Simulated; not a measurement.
# CH₃NSSi: one molecule under many settings

How do the results and run time of CH₃NSSi respond when the settings are drawn wide?

Program: an electronic-structure code, Gaussian basis. Level of theory: the settings change from run to run. These are calculated values, not measurements.

## (1) The molecule

The structure was relaxed beforehand with PBE0-D4/def2-TZVP.

SMILES `SC1=N[SiH2]1`, 7 atoms, charge 0, spin multiplicity 1.

Atoms are counted from 1 here; the program's logs count them from 0.

Bond lengths: S1–C2 1.717 Å, S1–H5 1.350 Å, C2–N3 1.282 Å, C2–Si4 1.779 Å, N3–Si4 1.782 Å, Si4–H6 1.476 Å, Si4–H7 1.476 Å. Angles: C2–S1–H5 96.1°, S1–C2–N3 133.3°, S1–C2–Si4 157.7°, N3–C2–Si4 69.0°, C2–N3–Si4 68.8°, C2–Si4–N3 42.2°, C2–Si4–H6 121.4°, C2–Si4–H7 121.4°, N3–Si4–H6 118.9°, N3–Si4–H7 118.9°, H6–Si4–H7 114.5°.

## (2) BLYP/def2-TZVP

This run has atoms shaken by 0.08 Å, D3(BJ) dispersion.

The input, in.yaml:

```yaml
crystal:
  periodic: [false, false, false]
  atoms:
    - {symbol: S, position_ang: [-0.909227, 1.147700, -1.750217]}
    - {symbol: C, position_ang: [-0.370880, 0.299504, -0.422042]}
    - {symbol: N, position_ang: [-0.641224, -0.474680, 0.491037]}
    - {symbol: Si, position_ang: [0.768308, -0.510901, 0.809091]}
    - {symbol: H, position_ang: [-2.099599, 0.703698, -1.544031]}
    - {symbol: H, position_ang: [1.463182, 0.437811, 2.055802]}
    - {symbol: H, position_ang: [1.722491, -1.570803, 0.525007]}
basis:
  gaussian: {orbitals: def2-TZVP}
hamiltonian: {xc: {name: BLYP}, dispersion: d3bj}
```

Started as:

```bash
$ dft run in.yaml --threads 2 --pin off --events-out ev --progress --plain --max-ram 4352MiB
```

Output:

```text
Functional definition: BLYP
  name "BLYP"
  cite "Becke, Phys. Rev. A 38, 3098 (1988) doi:10.1103/PhysRevA.38.3098"
  cite "Lee, Yang & Parr, Phys. Rev. B 37, 785 (1988) doi:10.1103/PhysRevB.37.785"
  parameter beta = 0.0042
  parameter a = 0.04918
  parameter b = 0.132
  parameter c = 0.2533
  parameter d = 0.349
  exchange = b88_x(beta = beta)
  correlation = lyp_c(a = a, b = b, c = c, d = d)
980 factors; their error is unknown
mean field evaluation 1: about -21262.0343 eV, gradient 1.0e2 eV
mean field evaluation 2: about -21013.1947 eV, gradient 2.5e2 eV
mean field evaluation 4: about -21278.9508 eV, gradient 4.6e1 eV
mean field evaluation 8: about -21284.8416 eV, gradient 2.0e-1 eV
mean field evaluation 16: about -21284.8237 eV, gradient 3.5e-4 eV
mean field -21284.82370513 eV, -782.2028437920 hartree, gradient 6.9e-5 eV, S^2 0.000000; 0 other end points of the search recorded, 0 dependent functions left out
reference -21284.82404313 eV, -782.2028562129 hartree; 23, 23 occupied and 131, 131 virtual orbitals, 980 factors
Total energy: -21285.20122303 eV, -782.2167173189 hartree
```

Run time: 1.8 s. Hardware: 2 threads of Arm Neoverse V1, shared host.

## (3) B3LYP5/def2-SVPD

Options: density fitting with def2-universal-jkfit.

The input, in.yaml:

```yaml
crystal:
  periodic: [false, false, false]
  atoms:
    - {symbol: S, position_ang: [-0.877611, 1.109712, -1.706179]}
    - {symbol: C, position_ang: [-0.265174, 0.215623, -0.374351]}
    - {symbol: N, position_ang: [-0.810526, -0.559311, 0.489540]}
    - {symbol: Si, position_ang: [0.942681, -0.412544, 0.771104]}
    - {symbol: H, position_ang: [-2.163940, 0.728052, -1.555777]}
    - {symbol: H, position_ang: [1.416776, 0.397885, 1.910364]}
    - {symbol: H, position_ang: [1.818994, -1.547417, 0.419501]}
basis:
  gaussian: {orbitals: def2-SVPD, fitting: {mean_field: def2-universal-jkfit}}
hamiltonian: {xc: {name: B3LYP5}}
output: {forces: true}
```

Launched as before.

Output, cut to the lines that bear on the results:

```text
Functional definition: B3LYP5
  name "B3LYP5"
  cite "Stephens, Devlin, Chabalowski & Frisch, J. Phys. Chem. 98, 11623 (1994) doi:10.1021/j100096a001"
  cite "Becke, Phys. Rev. A 38, 3098 (1988) doi:10.1103/PhysRevA.38.3098"
  cite "Lee, Yang & Parr, Phys. Rev. B 37, 785 (1988) doi:10.1103/PhysRevB.37.785"
  cite "Vosko, Wilk & Nusair, Can. J. Phys. 58, 1200 (1980) doi:10.1139/p80-159"
[...]
462 factors; integrals over basis functions are off by at most 3.4e-1 eV
[...]
mean field -21275.94752658 eV, -781.8766502466 hartree, gradient 6.0e-5 eV, S^2 0.000000; 0 other end points of the search recorded, 0 dependent functions left out
[...]
reference -21275.94779849 eV, -781.8766602391 hartree; 23, 23 occupied and 92, 92 virtual orbitals, 462 factors
Total energy: -21275.94779849 eV, -781.8766602391 hartree
Atom 0 at    -0.877611     1.109712    -1.706179 Å, force     0.033726     0.370041    -0.473841 eV/Å
Atom 1 at    -0.265174     0.215623    -0.374351 Å, force    -0.000329     0.008428    -0.011146 eV/Å
Atom 2 at    -0.810526    -0.559311     0.489540 Å, force    -0.572771    -0.181348     0.082065 eV/Å
Atom 3 at     0.942681    -0.412544     0.771104 Å, force     0.763920    -0.117718     0.359700 eV/Å
Atom 4 at    -2.163940     0.728052    -1.555777 Å, force    -0.285785    -0.057823    -0.001558 eV/Å
Atom 5 at     1.416776     0.397885     1.910364 Å, force     0.020349     0.038737     0.060426 eV/Å
Atom 6 at     1.818994    -1.547417     0.419501 Å, force     0.040891    -0.060318    -0.015646 eV/Å
Dipole moment:     0.246584     0.075186    -0.031619 e Å
```

It took 1.7 s on 2 threads of Arm Neoverse V1, shared host.

Largest force 0.853 eV/Å, dipole 1.25 D.

## (4) wB97/def2-TZVPP

in.yaml, as its differences from that of step 3:

```diff
@@ -11,4 +11,4 @@
 basis:
-  gaussian: {orbitals: def2-SVPD, fitting: {mean_field: def2-universal-jkfit}}
-hamiltonian: {xc: {name: B3LYP5}}
+  gaussian: {orbitals: def2-TZVPP}
+hamiltonian: {xc: {name: wB97}}
 output: {forces: true}
```

The command is unchanged.

Output, cut to the lines that bear on the results:

```text
Functional definition: wB97
  name "wB97"
  cite "Chai & Head-Gordon, J. Chem. Phys. 128, 084106 (2008) doi:10.1063/1.2834918"
  cite "Becke, J. Chem. Phys. 107, 8554 (1997) doi:10.1063/1.475007"
[...]
  # The coefficients of nought are those of the uniform gas.
[...]
      + integral(e_c_pw_opposite_spin*poly(b97_u_opposite, 1, cos1, cos2, cos3, cos4))
1084 factors; their error is unknown
323 factors; integrals over basis functions are off by at most 2.5e-5 eV
[...]
mean field -21287.97701756 eV, -782.3187258862 hartree, gradient 7.7e-5 eV, S^2 0.000000; 0 other end points of the search recorded, 0 dependent functions left out
[...]
reference -21287.97700730 eV, -782.3187255093 hartree; 23, 23 occupied and 165, 165 virtual orbitals, 1084 factors
Total energy: -21287.97700730 eV, -782.3187255093 hartree
Atom 0 at    -0.877611     1.109712    -1.706179 Å, force    -0.316051    -0.042983    -0.029482 eV/Å
Atom 1 at    -0.265174     0.215623    -0.374351 Å, force     0.396186     0.001197     0.105216 eV/Å
Atom 2 at    -0.810526    -0.559311     0.489540 Å, force     0.083832    -0.082315     0.130035 eV/Å
Atom 3 at     0.942681    -0.412544     0.771104 Å, force    -0.352482     0.049755    -0.160021 eV/Å
Atom 4 at    -2.163940     0.728052    -1.555777 Å, force     0.237936     0.062538    -0.017106 eV/Å
Atom 5 at     1.416776     0.397885     1.910364 Å, force    -0.010388    -0.063514    -0.067443 eV/Å
Atom 6 at     1.818994    -1.547417     0.419501 Å, force    -0.039034     0.075322     0.038801 eV/Å
Dipole moment:     0.272092     0.060285    -0.005302 e Å
```

Run time: 7.5 s. Hardware: 2 threads of Arm Neoverse V1, shared host.

Largest force 0.410 eV/Å, dipole 1.34 D.

## (5) PBE-QIDH/def2-TZVPP

This run has charge +1, multiplicity 2, density fitting with cc-pVTZ-jkfit, the search for lower states set to light.

in.yaml, as its differences from that of step 4:

```diff
@@ -11,4 +11,7 @@
 basis:
-  gaussian: {orbitals: def2-TZVPP}
-hamiltonian: {xc: {name: wB97}}
+  gaussian: {orbitals: def2-TZVPP, fitting: {mean_field: cc-pVTZ-jkfit}}
+total_charge: 1
+magnetization: {spin_polarized: true, initial_magnetization: 1}
+hamiltonian: {xc: {name: PBE-QIDH}}
+scf: {lower_state_search: light}
 output: {forces: true}
```

The command is unchanged.

Output, cut to the lines that bear on the results:

```text
Functional definition: PBE-QIDH
  name "PBE-QIDH"
  cite "Brémond, Sancho-García, Pérez-Jiménez & Adamo, J. Chem. Phys. 141, 031101 (2014) doi:10.1063/1.4890314"
  cite "Perdew, Burke & Ernzerhof, Phys. Rev. Lett. 77, 3865 (1996) doi:10.1103/PhysRevLett.77.3865"
[...]
490 factors; integrals over basis functions are off by at most 1.3e0 eV
[...]
mean field -21258.35116606 eV, -781.2299959246 hartree, gradient 2.5e-6 eV, S^2 0.772896; 3 other end points of the search recorded, 0 dependent functions left out
12 core orbitals not correlated: weight in the atoms' cores, before any rotation towards them, 1.000 or more for the frozen orbitals, at most 0.000 for the correlated occupied ones
reference -21258.35117839 eV, -781.2299963777 hartree; 11, 10 occupied and 165, 166 virtual orbitals, 490 factors
second order -18.82238903 eV of doubles, -0.00000000 eV of singles
[...]
Total energy: -21264.62530806 eV, -781.4605663906 hartree
Atom 0 at    -0.877611     1.109712    -1.706179 Å, force     0.667137     0.022857     0.150045 eV/Å
Atom 1 at    -0.265174     0.215623    -0.374351 Å, force    -4.759087    -0.204598    -1.017349 eV/Å
Atom 2 at    -0.810526    -0.559311     0.489540 Å, force     2.071654     1.422017    -1.296195 eV/Å
Atom 3 at     0.942681    -0.412544     0.771104 Å, force     2.269963    -1.415255     2.458847 eV/Å
Atom 4 at    -2.163940     0.728052    -1.555777 Å, force     0.298149    -0.084697     0.191164 eV/Å
Atom 5 at     1.416776     0.397885     1.910364 Å, force    -0.249297     0.010671    -0.334508 eV/Å
Atom 6 at     1.818994    -1.547417     0.419501 Å, force    -0.298519     0.249004    -0.152003 eV/Å
Dipole moment:     0.288399    -0.113304     0.225575 e Å
```

It took 23 s on 2 threads of Arm Neoverse V1, shared host; peak memory 0.55 GiB.

Largest force 4.871 eV/Å, ⟨S²⟩ 0.773.

## (6) PBE0/aug-cc-pVTZ

Set apart from the defaults: charge +1, multiplicity 2, restricted open-shell orbitals, D3(BJ) with three-body dispersion.

in.yaml, as its differences from that of step 5:

```diff
@@ -11,7 +11,5 @@
 basis:
-  gaussian: {orbitals: def2-TZVPP, fitting: {mean_field: cc-pVTZ-jkfit}}
+  gaussian: {orbitals: aug-cc-pVTZ}
 total_charge: 1
-magnetization: {spin_polarized: true, initial_magnetization: 1}
-hamiltonian: {xc: {name: PBE-QIDH}}
-scf: {lower_state_search: light}
-output: {forces: true}
+magnetization: {spin_polarized: false, initial_magnetization: 1}
+hamiltonian: {xc: {name: PBE0}, dispersion: d3bjatm}
```

The command is unchanged.

Output, cut to the lines that bear on the results:

```text
Functional definition: PBE0
  name "PBE0"
  cite "Adamo & Barone, J. Chem. Phys. 110, 6158 (1999) doi:10.1063/1.478522"
  cite "Perdew, Burke & Ernzerhof, Phys. Rev. Lett. 77, 3865 (1996) doi:10.1103/PhysRevLett.77.3865"
  parent pbe
[...]
1308 factors; their error is unknown
[...]
mean field -21269.90645549 eV, -781.6546449789 hartree, gradient 3.5e-5 eV, S^2 0.750000; 3 other end points of the search recorded, 0 dependent functions left out
reference -21269.90649129 eV, -781.6546462945 hartree; 23, 22 occupied and 238, 239 virtual orbitals, 1308 factors
Total energy: -21270.05455820 eV, -781.6600876529 hartree
```

Run time: 23 s. Hardware: 2 threads of Arm Neoverse V1, shared host; peak memory 0.89 GiB.

## (7) r2SCANh/cc-pVDZ

This run has atoms shaken by 0.15 Å, D4 dispersion, the search for lower states set to light.

The input, in.yaml:

```yaml
crystal:
  periodic: [false, false, false]
  atoms:
    - {symbol: S, position_ang: [-0.612434, 1.086784, -1.926612]}
    - {symbol: C, position_ang: [-0.227694, 0.376375, -0.095836]}
    - {symbol: N, position_ang: [-0.616321, -0.573504, 0.671285]}
    - {symbol: Si, position_ang: [1.037223, -0.323815, 0.820395]}
    - {symbol: H, position_ang: [-2.177341, 0.770469, -1.455702]}
    - {symbol: H, position_ang: [1.324292, 0.362924, 1.935338]}
    - {symbol: H, position_ang: [2.106838, -1.684040, 0.484829]}
basis:
  gaussian: {orbitals: cc-pVDZ}
hamiltonian: {xc: {name: r2SCANh}, dispersion: d4}
scf: {lower_state_search: light}
```

The command is unchanged.

Output, cut to the lines that bear on the results:

```text
Functional definition: r2SCANh
  name "r2SCANh"
  cite "Bursch, Neugebauer, Ehlert & Grimme, J. Chem. Phys. 156, 134105 (2022) doi:10.1063/5.0086040"
  cite "Furness, Kaplan, Ning, Perdew & Sun, J. Phys. Chem. Lett. 11, 8208 (2020) doi:10.1021/acs.jpclett.0c02405"
  cite "Furness, Kaplan, Ning, Perdew & Sun, J. Phys. Chem. Lett. 11, 9248 (2020) doi:10.1021/acs.jpclett.0c03077"
  parent r2scan
[...]
776 factors; integrals over basis functions are off by at most 1.1e-3 eV
[...]
mean field -21281.25117578 eV, -782.0715557596 hartree, gradient 8.2e-5 eV, S^2 0.000000; 0 other end points of the search recorded, 0 dependent functions left out
reference -21281.25118444 eV, -782.0715560781 hartree; 23, 23 occupied and 56, 56 virtual orbitals, 776 factors
Total energy: -21281.29497623 eV, -782.0731653966 hartree
```

Wall time 2.6 s (2 threads of Arm Neoverse V1, shared host).

## (8) RPBE/def2-mTZVPP

This run has density fitting with cc-pVTZ-jkfit, a grid of angular degree 47, D3(BJ) with three-body dispersion, the search for lower states set to off.

The input, in.yaml:

```yaml
crystal:
  periodic: [false, false, false]
  atoms:
    - {symbol: S, position_ang: [-0.877611, 1.109712, -1.706179]}
    - {symbol: C, position_ang: [-0.265174, 0.215623, -0.374351]}
    - {symbol: N, position_ang: [-0.810526, -0.559311, 0.489540]}
    - {symbol: Si, position_ang: [0.942681, -0.412544, 0.771104]}
    - {symbol: H, position_ang: [-2.163940, 0.728052, -1.555777]}
    - {symbol: H, position_ang: [1.416776, 0.397885, 1.910364]}
    - {symbol: H, position_ang: [1.818994, -1.547417, 0.419501]}
basis:
  gaussian: {orbitals: def2-mTZVPP, fitting: {mean_field: cc-pVTZ-jkfit}, final_grid: {core_spheres: 20, valence_spheres: 16, degree: 47}}
hamiltonian: {xc: {name: RPBE}, dispersion: d3bjatm}
scf: {lower_state_search: off}
output: {forces: true}
```

Launched as before.

Output, cut to the lines that bear on the results:

```text
Functional definition: RPBE
  name "RPBE"
  cite "Hammer, Hansen & Nørskov, Phys. Rev. B 59, 7413 (1999) doi:10.1103/PhysRevB.59.7413"
  cite "Perdew, Burke & Ernzerhof, Phys. Rev. Lett. 77, 3865 (1996) doi:10.1103/PhysRevLett.77.3865"
[...]
490 factors; integrals over basis functions are off by at most 2.6e-1 eV
[...]
mean field -21286.93115276 eV, -782.2802910638 hartree, gradient 1.5e-6 eV, S^2 0.000000; 0 other end points of the search recorded, 0 dependent functions left out
[...]
reference -21286.93119028 eV, -782.2802924426 hartree; 23, 23 occupied and 89, 89 virtual orbitals, 490 factors
Total energy: -21287.99437972 eV, -782.3193639340 hartree
Atom 0 at    -0.877611     1.109712    -1.706179 Å, force     0.174377     0.448293    -0.537956 eV/Å
Atom 1 at    -0.265174     0.215623    -0.374351 Å, force     0.369732     0.362002    -0.372561 eV/Å
Atom 2 at    -0.810526    -0.559311     0.489540 Å, force    -1.162654    -0.660713     0.548299 eV/Å
Atom 3 at     0.942681    -0.412544     0.771104 Å, force     0.869912     0.007309     0.225168 eV/Å
Atom 4 at    -2.163940     0.728052    -1.555777 Å, force    -0.370721    -0.112886     0.047334 eV/Å
Atom 5 at     1.416776     0.397885     1.910364 Å, force     0.033616     0.103899     0.141422 eV/Å
Atom 6 at     1.818994    -1.547417     0.419501 Å, force     0.085738    -0.147904    -0.051705 eV/Å
Dipole moment:     0.169397     0.080136    -0.058907 e Å
Checks for a lower state left out: stability, starts, cluster_reference, orbital_swaps, neighbouring_geometries, increment
```

Run time: 1.4 s. Hardware: 2 threads of Arm Neoverse V1, shared host.

Largest force 1.445 eV/Å, dipole 0.94 D.

## (9) B3LYP5/def2-TZVPP

This run has coordinates scaled by 1.05, a point charge of -1.00 e beside it.

The input, in.yaml:

```yaml
crystal:
  periodic: [false, false, false]
  atoms:
    - {symbol: S, position_ang: [-0.921491, 1.165197, -1.791488]}
    - {symbol: C, position_ang: [-0.278433, 0.226404, -0.393068]}
    - {symbol: N, position_ang: [-0.851052, -0.587277, 0.514017]}
    - {symbol: Si, position_ang: [0.989815, -0.433171, 0.809659]}
    - {symbol: H, position_ang: [-2.272137, 0.764455, -1.633566]}
    - {symbol: H, position_ang: [1.487615, 0.417780, 2.005882]}
    - {symbol: H, position_ang: [1.909943, -1.624788, 0.440476]}
basis:
  gaussian: {orbitals: def2-TZVPP, point_charges: [{charge: -1.00, position_ang: [4.500, -0.989, -0.509]}]}
hamiltonian: {xc: {name: B3LYP5}}
```

The command is unchanged.

Output, cut to the lines that bear on the results:

```text
Functional definition: B3LYP5
  name "B3LYP5"
  cite "Stephens, Devlin, Chabalowski & Frisch, J. Phys. Chem. 98, 11623 (1994) doi:10.1021/j100096a001"
  cite "Becke, Phys. Rev. A 38, 3098 (1988) doi:10.1103/PhysRevA.38.3098"
  cite "Lee, Yang & Parr, Phys. Rev. B 37, 785 (1988) doi:10.1103/PhysRevB.37.785"
  cite "Vosko, Wilk & Nusair, Can. J. Phys. 58, 1200 (1980) doi:10.1139/p80-159"
[...]
1099 factors; their error is unknown
[...]
mean field -21285.25192312 eV, -782.2185805128 hartree, gradient 3.9e-5 eV, S^2 0.000000; 0 other end points of the search recorded, 0 dependent functions left out
reference -21285.25218048 eV, -782.2185899704 hartree; 23, 23 occupied and 165, 165 virtual orbitals, 1099 factors
Total energy: -21285.25218048 eV, -782.2185899704 hartree
```

Run time: 2.6 s. Hardware: 2 threads of Arm Neoverse V1, shared host.

## (10) HSE06/def2-mTZVP

Set apart from the defaults: unrestricted orbitals, atoms shaken by 0.03 Å.

The input, in.yaml:

```yaml
crystal:
  periodic: [false, false, false]
  atoms:
    - {symbol: S, position_ang: [-0.871339, 1.079678, -1.700413]}
    - {symbol: C, position_ang: [-0.235254, 0.178180, -0.387238]}
    - {symbol: N, position_ang: [-0.758085, -0.560414, 0.470298]}
    - {symbol: Si, position_ang: [0.946114, -0.422893, 0.714961]}
    - {symbol: H, position_ang: [-2.166942, 0.801967, -1.546145]}
    - {symbol: H, position_ang: [1.441213, 0.415241, 1.919223]}
    - {symbol: H, position_ang: [1.811276, -1.598598, 0.399614]}
basis:
  gaussian: {orbitals: def2-mTZVP}
magnetization: {spin_polarized: true, initial_magnetization: 0}
hamiltonian: {xc: {name: HSE06}}
```

Same command.

Output, cut to the lines that bear on the results:

```text
Functional definition: HSE06
  name "HSE06"
  cite "Heyd, Scuseria & Ernzerhof, J. Chem. Phys. 118, 8207 (2003) doi:10.1063/1.1564060"
  cite "Krukau, Vydrov, Izmaylov & Scuseria, J. Chem. Phys. 125, 224106 (2006) doi:10.1063/1.2404663"
  cite "Heyd & Scuseria, J. Chem. Phys. 120, 7274 (2004) doi:10.1063/1.1668634"
  cite "Ernzerhof & Perdew, J. Chem. Phys. 109, 3313 (1998) doi:10.1063/1.476928"
  cite "Perdew, Burke & Ernzerhof, Phys. Rev. Lett. 77, 3865 (1996) doi:10.1103/PhysRevLett.77.3865"
  parent pbe
[...]
  # The whole range is PBE's own exchange, as in plane waves. The composition of these papers is wPBEh.
[...]
812 factors; integrals over basis functions are off by at most 1.2e-3 eV
91 factors; integrals over basis functions are off by at most 5.2e-7 eV
[...]
mean field -21277.28476026 eV, -781.9257926779 hartree, gradient 5.0e-5 eV, S^2 0.000000; 0 other end points of the search recorded, 0 dependent functions left out
reference -21277.28479947 eV, -781.9257941190 hartree; 23, 23 occupied and 68, 68 virtual orbitals, 812 factors
Total energy: -21277.28479947 eV, -781.9257941190 hartree
```

Wall time 2.4 s (2 threads of Arm Neoverse V1, shared host).

⟨S²⟩ 0.000.

## (11) All runs side by side

| level | charge | multiplicity | geometry | functions | energy (eV) | time |
| --- | --- | --- | --- | --- | --- | --- |
| BLYP/def2-TZVP | 0 | 1 | shaken | 154 | -21285.201 | 1.8 s |
| B3LYP5/def2-SVPD | 0 | 1 | relaxed | 115 | -21275.948 | 1.7 s |
| wB97/def2-TZVPP | 0 | 1 | relaxed | 188 | -21287.977 | 7.5 s |
| PBE-QIDH/def2-TZVPP | 1 | 2 | relaxed | 188 | -21264.625 | 23 s |
| PBE0/aug-cc-pVTZ | 1 | 2 | relaxed | 261 | -21270.055 | 23 s |
| r2SCANh/cc-pVDZ | 0 | 1 | shaken | 79 | -21281.295 | 2.6 s |
| RPBE/def2-mTZVPP | 0 | 1 | relaxed | 112 | -21287.994 | 1.4 s |
| B3LYP5/def2-TZVPP | 0 | 1 | scaled, point charge | 188 | -21285.252 | 2.6 s |
| HSE06/def2-mTZVP | 0 | 1 | shaken | 91 | -21277.285 | 2.4 s |

## (12) Outcome

| quantity | value |
| --- | --- |
| runs | 9 |
| quickest | RPBE/def2-mTZVPP, 1.4 s |
| slowest | PBE-QIDH/def2-TZVPP, 23 s |
| spread of total energies, same state and geometry | 12.0 eV |
| dipole, same state and geometry | 0.94 to 1.34 D |

**Reading.** Run time spans a factor of 17, from RPBE/def2-mTZVPP to PBE-QIDH/def2-TZVPP. The totals spread over 12 eV; they can't be compared across methods or bases. At the PBE0-D4/def2-TZVP geometry and in the same state, other levels leave forces up to 1.45 eV/Å (RPBE/def2-mTZVPP). The dipole changes by 42 % between the lowest and highest value.
